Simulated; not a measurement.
# AlGaN2: scans of the energy surface

This session takes AlGaN2 and sets out to compute the harmonic modes and freeze in mode 4 at growing amplitude.

Program: an electronic-structure code. Level of theory: DFT PBE, scalar-relativistic, plane waves, PAW. These are calculated values, not measurements.

3 further runs of the same task are left out: 1 that didn't finish, 2 set aside as unsound or not needed.

### Step 1. The starting structure

It takes space group P-4m2 (No. 115, tetragonal). The conventional cell has a = 3.168 Å, b = 3.168 Å, c = 4.463 Å, α = 90.00°, β = 90.00°, γ = 90.00°. Around Al (site symmetry -4m2) lie 4 N at 1.91 Å. Ga (site symmetry -4m2) is surrounded by 4 N at 1.97 Å. N (site symmetry 2mm) is surrounded by 2 Al at 1.91 Å and 2 Ga at 1.97 Å.

Coordinates:

```cif
data_structure
_symmetry_space_group_name_H-M 'P-4m2'
_symmetry_Int_Tables_number 115
_cell_length_a 3.1683
_cell_length_b 3.1683
_cell_length_c 4.4631
_cell_angle_alpha 90.000
_cell_angle_beta 90.000
_cell_angle_gamma 90.000
_cell_volume 44.80
loop_
_atom_site_label
_atom_site_type_symbol
_atom_site_symmetry_multiplicity
_atom_site_Wyckoff_symbol
_atom_site_fract_x
_atom_site_fract_y
_atom_site_fract_z
_atom_site_occupancy
Al1 Al 1 c 0.50000 0.50000 0.50000 1
Ga1 Ga 1 a 0.00000 0.00000 0.00000 1
N1 N 2 g 0.00000 0.50000 0.73827 1
```

It goes back to an entry of the Materials Project, which need not be the stable form.

It is built from the cell relaxed beforehand with the same method (11.20 Å³/atom).

### Step 2. The reference: the undisturbed cell on the scan's mesh

File input.yaml:

```yaml
crystal:
  lattice:
    - [3.1682734819, 0.0, 0.0]
    - [0.0, 3.1682734819, 0.0]
    - [0.0, 0.0, 8.9262814617]
  atoms:
    - { symbol: Al, position: [0.5, 0.5, 0.25] }
    - { symbol: Al, position: [0.5, 0.5, 0.75] }
    - { symbol: Ga, position: [0.0, 0.0, 0.5] }
    - { symbol: Ga, position: [0.0, 0.0, 0.0] }
    - { symbol: "N", position: [0.5, 0.0, 0.3691374585] }
    - { symbol: "N", position: [0.5, 0.0, 0.8691374585] }
    - { symbol: "N", position: [0.0, 0.5, 0.1308625415] }
    - { symbol: "N", position: [0.0, 0.5, 0.6308625415] }
basis:
  ecutwfc: 420
kpoints:
  mp_grid: { grid: [8, 8, 4] }
hamiltonian:
  xc: pbe
scf:
  occupations: { method: gaussian, width: 0.05 }
output:
  forces: true
  stress: true
  eigenvalues: true
  write_density: true
  write_potential: true
  elf: true
  volumetric_format: npy
```

Command:

```
$ dft run input.yaml --threads 2 --pin off --max-ram 5120MiB --backend cpu --events-out ev --progress --plain --runs-dir out
```

What it wrote (excerpt; [...] marks lines left out):

```text
Warning: RAYON_NUM_THREADS=2 ignored (pool sized by the plan → 2); use --threads N
[...]
Pseudopotentials: kind: paw
Pseudopotential: Al, paw, valence charge 3, recommended cutoff 420 eV (normal), Al.paw
Pseudopotential: Ga, paw, valence charge 13, recommended cutoff 420 eV (normal), Ga.paw
Pseudopotential: N, paw, valence charge 5, recommended cutoff 420 eV (normal), N.paw
Functional definition: PBE
[...]
Crystal: 8 atoms, lattice volume = 89.602 Å³
Basis set: ecut = 420 eV, 1733 PW (Γ), exchange–correlation on 48×48×120 points (8 copies of the dense FFT grid, shifted against one another)
Bands: 34, of which v1, the nominal top of the filled ones, is band 26 counted from 1 (25 counted from 0)
Symmetry: 16 space group operations
[...]
E sigma→0 (E₀):  -10184.220848 eV
Fermi energy:    9.402674 eV
[...]
--- Forces (eV/Å), atoms counted from 1 ---
  atom   1  Al    -0.00000000     0.00000000     0.00000000
  atom   2  Al    -0.00000000     0.00000000    -0.00000000
  atom   3  Ga    -0.00000000     0.00000000    -0.00000000
  atom   4  Ga    -0.00000000     0.00000000    -0.00000000
  atom   5  N      0.00000000     0.00000000    -0.00012749
  atom   6  N      0.00000000     0.00000000    -0.00012749
  atom   7  N      0.00000000    -0.00000000     0.00012749
  atom   8  N     -0.00000000    -0.00000000     0.00012749
[...]
--- Stress (GPa, compression-positive) ---
        0.005359       0.000000      -0.000000
        0.000000       0.005359       0.000000
        0.000000       0.000000       0.002701
  P = ⅓ Tr σ = 0.0045 GPa (0.045 kbar)
--- Band table (eV; the first three rows and the last of 45) ---
[...]
```

Wall time 7.8 s (2 threads of Arm Neoverse V1, shared host); peak memory 0.4 GiB.

Density in a lattice plane of the grid's cell (edges 3.17 and 8.93 Å, at 0.000 of the third edge), which holds Ga and N.

Ten even steps from '0' (0.04 e/Å³) to '9' (52.69 e/Å³):
```
10000000
00000000
00000000
00000000
00000000
00000000
00000000
00000000
10000000
81000001
10000000
00000000
00000000
00000000
00000000
00000000
00000000
00000000
10000000
91000001
```
Columns run along the first of these edges and rows up along the second, over one cell in 8 and 20 even steps from the bottom left corner. Atoms in the plane (fractional): Ga at (0.00, 0.50), Ga at (0.00, 0.00), N at (0.50, 0.37), N at (0.50, 0.87).

ELF in the same plane.

Ten even steps from '0' (0.01) to '9' (0.82):
```
01499941
23893983
13871783
01699961
00268620
00012100
11000001
22100012
01211121
30245420
01499941
23993993
13871783
01699961
00268620
00012100
11000001
22100012
01211121
40235320
```
Columns run along the first of these edges and rows up along the second, over one cell in 8 and 20 even steps from the bottom left corner. Atoms in the plane (fractional): Ga at (0.00, 0.50), Ga at (0.00, 0.00), N at (0.50, 0.37), N at (0.50, 0.87).

Both are smooth fields of the valence electrons: close to the nuclei they are not physical.

Maxima of ELF outside the ion cores: 0.90 on the N–Al line, 0.8 Å from N; 0.84 in the shell around N, 0.7 Å from N.

The cell is repeated 2 times, 8 atoms in all. Reference values: F = -10184.2208 eV; pressure 0.00 GPa; largest force 0.000 eV/Å; gap on the mesh 2.65 eV.

### Step 3. Variant: occupations.method fermi_dirac, occupations.width 0.15, dr2_threshold 1.0e-06, lower_state_search off

input.yaml: that of step 2 with these lines changed.

```diff
@@ -21,10 +21,8 @@
 scf:
-  occupations: { method: gaussian, width: 0.05 }
+  occupations: { method: fermi_dirac, width: 0.15 }
+  convergence: { dr2_threshold: 1.0e-06 }
+  lower_state_search: "off"
 output:
   forces: true
+  eigenvalues: true
   stress: true
-  eigenvalues: true
-  write_density: true
-  write_potential: true
-  elf: true
-  volumetric_format: npy
```

Command:

```
$ dft run input.yaml --threads 2 --pin off --max-ram 5120MiB --backend cpu --events-out ev --progress --plain --runs-dir out
```

What it wrote (excerpt; [...] marks lines left out):

```text
Warning: scf.convergence.dr2_threshold = 1e-6 eV is looser than this run's default, which is 1e-7 eV or tighter. The error in the forces grows as the threshold's square root, so leave the key out unless less accurate forces are enough
Warning: output.stress: scf.convergence.dr2_threshold = 1e-6 eV is looser than the 8e-10 eV advised for a printed stress (1e-10 eV for each atom of the cell: 8). What an SCF threshold leaves in a stress goes as its square root, and in the free energy as the threshold itself, and one [...]
Warning: RAYON_NUM_THREADS=2 ignored (pool sized by the plan → 2); use --threads N
band count auto-derived: 35 (N_el = 52.0; filled up to band 26; 34 by the electrons, moments and atoms)
[...]
Fermi energy:    9.649006 eV
[...]
--- Forces (eV/Å), atoms counted from 1 ---
  atom   1  Al    -0.00000000    -0.00000000     0.00000000
  atom   2  Al    -0.00000000    -0.00000000     0.00000000
  atom   3  Ga    -0.00000000    -0.00000000     0.00000000
  atom   4  Ga    -0.00000000    -0.00000000     0.00000000
  atom   5  N      0.00000000     0.00000000    -0.00012299
  atom   6  N      0.00000000     0.00000000    -0.00012299
  atom   7  N      0.00000000     0.00000000     0.00012299
  atom   8  N      0.00000000    -0.00000000     0.00012299
[...]
--- Stress (GPa, compression-positive) ---
        0.005455       0.000000       0.000000
        0.000000       0.005455       0.000000
       -0.000000       0.000000       0.002808
  P = ⅓ Tr σ = 0.0046 GPa (0.046 kbar)
--- Band table (eV; the first three rows and the last of 45) ---
[...]
```

Run time: 6.5 s. Hardware: 2 threads of Arm Neoverse V1, shared host; peak memory 0.39 GiB.

```
    run     ending       energy change  pressure (GPa)  gap (eV)  force (eV/Å)  cycles   time
 step 2  converged                   0             0.0      2.65          0.00       6  7.8 s
variant  converged  0.0 meV/atom (σ→0)             0.0      2.65          0.00       6  6.5 s
```

Changing the smearing, convergence setting and search for lower states hardly moves the energy: 0.0 meV/atom.

### Step 4. Harmonic modes of this cell

input.yaml: that of step 2 with these lines changed.

```diff
@@ -23,8 +23,8 @@
 output:
-  forces: true
-  stress: true
   eigenvalues: true
-  write_density: true
-  write_potential: true
-  elf: true
-  volumetric_format: npy
+phonons:
+  method: fd
+  supercell: [1, 1, 1]
+  amplitude: 0.02
+  eigenvectors: true
+  dielectric: false
```

Command:

```
$ dft run input.yaml --threads 2 --pin off --max-ram 5120MiB --backend cpu --events-out ev --progress --plain --runs-dir out
```

What it wrote (excerpt; [...] marks lines left out):

```text
Warning: RAYON_NUM_THREADS=2 ignored (pool sized by the plan → 2); use --threads N
[...]
[... 5 set-up lines as earlier in the session ...]
[...]
Crystal: 8 atoms, lattice volume = 89.602 Å³
[...]
  ASR residual per site (eV/Å²): 7.47e-4 7.47e-4 4.02e-4 4.02e-4 3.82e-4 3.82e-4 3.82e-4 3.82e-4
  Γ frequencies (cm⁻¹): 0.00 0.00 0.00 150.89 150.89 222.95 226.65 226.65 249.89 249.89 340.81 426.50 551.68 551.68 553.89 553.89 598.44 646.24 646.24 646.54 646.54 672.03 705.11 780.44
  density of states and harmonic sums: on the 19×19×7 q-mesh, interpolated from the force constants of a 1×1×1 supercell (no non-analytic term)
  largest difference from the sums on the solved wave vectors: F 2.44e-1 eV, S 5.03e-4 and C_V 2.58e-4 eV/K
[...]
```

It took 75 s on 2 threads of Arm Neoverse V1, shared host; peak memory 0.6 GiB.

The modes, lowest first (cm⁻¹, without the LO–TO term): 1: 0, 2: 0, 3: 0, 4: 151, 5: 151, 6: 223, 7: 227, 8: 227, 9: 250, 10: 250, 11: 341, 12: 426, 13: 552, 14: 552, 15: 554, 16: 554, 17: 598, 18: 646, 19: 646, 20: 647, 21: 647, 22: 672, 23: 705, 24: 780. The cell doubles the primitive one, so its zone centre also holds the primitive cell's point q = (0, 0, 1/2). Three modes near zero are the rigid translations.

### Step 5. Next: freezing in a mode

Mode 4 of the phonon run on this cell, counted from the lowest, is frozen in: each atom moves by x times its row below, so x is the largest displacement.

```
atom      ux      uy     uz
 Al1  -0.092   0.092  0.000
 Al2   0.092  -0.092  0.000
 Ga3  -0.707  -0.707  0.000
 Ga4   0.707   0.707  0.000
  N5  -0.494  -0.020  0.000
  N6   0.494   0.020  0.000
  N7   0.020   0.494  0.000
  N8  -0.020  -0.494  0.000
```

### Step 6. At x = -0.200 Å

File input.yaml:

```yaml
crystal:
  lattice:
    - [3.1682734819, 0.0, 0.0]
    - [0.0, 3.1682734819, 0.0]
    - [0.0, 0.0, 8.9262814617]
  atoms:
    - { symbol: Al, position: [0.505821443, 0.494178557, 0.25] }
    - { symbol: Al, position: [0.494178557, 0.505821443, 0.75] }
    - { symbol: Ga, position: [0.0446367263, 0.0446367263, 0.5] }
    - { symbol: Ga, position: [-0.0446367263, -0.0446367263, 0.0] }
    - { symbol: "N", position: [0.5311572346, 0.0012471997, 0.3691374585] }
    - { symbol: "N", position: [0.4688427654, -0.0012471997, 0.8691374585] }
    - { symbol: "N", position: [-0.0012471997, 0.4688427654, 0.1308625415] }
    - { symbol: "N", position: [0.0012471997, 0.5311572346, 0.6308625415] }
basis:
  ecutwfc: 420
kpoints:
  mp_grid: { grid: [8, 8, 4] }
hamiltonian:
  xc: pbe
scf:
  occupations: { method: gaussian, width: 0.05 }
output:
  forces: true
  stress: true
  eigenvalues: true
```

Command:

```
$ dft run input.yaml --threads 2 --pin off --max-ram 5120MiB --backend cpu --events-out ev --progress --plain --runs-dir out
```

What it wrote (excerpt; [...] marks lines left out):

```text
Warning: RAYON_NUM_THREADS=2 ignored (pool sized by the plan → 2); use --threads N
[...]
[... 5 set-up lines as earlier in the session ...]
[...]
Crystal: 8 atoms, lattice volume = 89.602 Å³
[...]
  atom   5  N     -0.12928702    -0.00454723     0.02402550
  atom   6  N      0.12928702     0.00454723     0.02402550
  atom   7  N      0.00454723     0.12928702    -0.02402550
  atom   8  N     -0.00454723    -0.12928702    -0.02402550
[...]
--- Stress (GPa, compression-positive) ---
       -0.423323      -0.188771      -0.000000
       -0.188771      -0.423323       0.000000
       -0.000000       0.000000       0.871912
  P = ⅓ Tr σ = 0.0084 GPa (0.084 kbar)
--- Band table (eV; the first three rows and the last of 63) ---
[...]
```

Wall time 8.4 s (2 threads of Arm Neoverse V1, shared host); peak memory 0.41 GiB.

### Step 7. At x = 0.150 Å

File input.yaml:

```yaml
crystal:
  lattice:
    - [3.1682734819, 0.0, 0.0]
    - [0.0, 3.1682734819, 0.0]
    - [0.0, 0.0, 8.9262814617]
  atoms:
    - { symbol: Al, position: [0.4956339177, 0.5043660823, 0.25] }
    - { symbol: Al, position: [0.5043660823, 0.4956339177, 0.75] }
    - { symbol: Ga, position: [-0.0334775447, -0.0334775447, 0.5] }
    - { symbol: Ga, position: [0.0334775447, 0.0334775447, 0.0] }
    - { symbol: "N", position: [0.476632074, -0.0009353998, 0.3691374585] }
    - { symbol: "N", position: [0.523367926, 0.0009353998, 0.8691374585] }
    - { symbol: "N", position: [0.0009353998, 0.523367926, 0.1308625415] }
    - { symbol: "N", position: [-0.0009353998, 0.476632074, 0.6308625415] }
basis:
  ecutwfc: 420
kpoints:
  mp_grid: { grid: [8, 8, 4] }
hamiltonian:
  xc: pbe
scf:
  occupations: { method: gaussian, width: 0.05 }
output:
  forces: true
  stress: true
  eigenvalues: true
  write_density: true
  write_potential: true
  elf: true
  volumetric_format: npy
```

Command:

```
$ dft run input.yaml --threads 2 --pin off --max-ram 5120MiB --backend cpu --events-out ev --progress --plain --runs-dir out
```

What it wrote (excerpt; [...] marks lines left out):

```text
Warning: RAYON_NUM_THREADS=2 ignored (pool sized by the plan → 2); use --threads N
[...]
[... 5 set-up lines as earlier in the session ...]
[...]
Crystal: 8 atoms, lattice volume = 89.602 Å³
[...]
  atom   5  N      0.09280272     0.00319213     0.01338984
  atom   6  N     -0.09280272    -0.00319213     0.01338984
  atom   7  N     -0.00319213    -0.09280272    -0.01338984
  atom   8  N      0.00319213     0.09280272    -0.01338984
[...]
--- Stress (GPa, compression-positive) ---
       -0.235861      -0.108292      -0.000000
       -0.108292      -0.235861       0.000000
       -0.000000       0.000000       0.491659
  P = ⅓ Tr σ = 0.0066 GPa (0.066 kbar)
--- Band table (eV; the first three rows and the last of 63) ---
[...]
```

Run time: 11 s. Hardware: 2 threads of Arm Neoverse V1, shared host; peak memory 0.43 GiB.

The maps below are laid out on this run's own conventional cell (a, b, c = 4.481, 4.481, 8.926 Å).

Density in a lattice plane of the grid's cell (edges 4.48 and 8.93 Å, at 0.004 of the third edge), which holds Al and Ga.

Ten even steps from '0' (0.04 e/Å³) to '9' (39.67 e/Å³):
```
110000000000
000000000000
000000000000
000000000000
000000000000
000000000000
000000000000
000000000000
100000000001
910000000006
100000000001
000000000000
000000000000
000000000000
000000000000
000000000000
000000000000
000000000000
110000000000
970000000001
```
Columns run along the first of these edges and rows up along the second, over one cell in 12 and 20 even steps from the bottom left corner. Atoms in the plane (fractional): Al at (0.50, 0.25), Al at (0.50, 0.75), Ga at (0.97, 0.50), Ga at (0.03, 0.00).

ELF in the same plane.

Ten even steps from '0' (0.01) to '9' (0.66):
```
012331002332
224663136763
125895159963
002551016631
001210001210
013661015520
136995159852
236763136642
023320013321
112100001211
023421012321
236873135632
137996158742
014671015420
001210001210
002450017641
124785169973
223653137863
012321012432
111210000121
```
Columns run along the first of these edges and rows up along the second, over one cell in 12 and 20 even steps from the bottom left corner. Atoms in the plane (fractional): Al at (0.50, 0.25), Al at (0.50, 0.75), Ga at (0.97, 0.50), Ga at (0.03, 0.00).

Both are smooth fields of the valence electrons: close to the nuclei they are not physical.

Maxima of ELF outside the ion cores: 0.89 on the N–Al line, 0.7 Å from N; 0.84 on the N–Ga line, 0.7 Å from N; 0.83 in the shell around N, 0.6 Å from N.

(Part 1 of 3 ends here.)
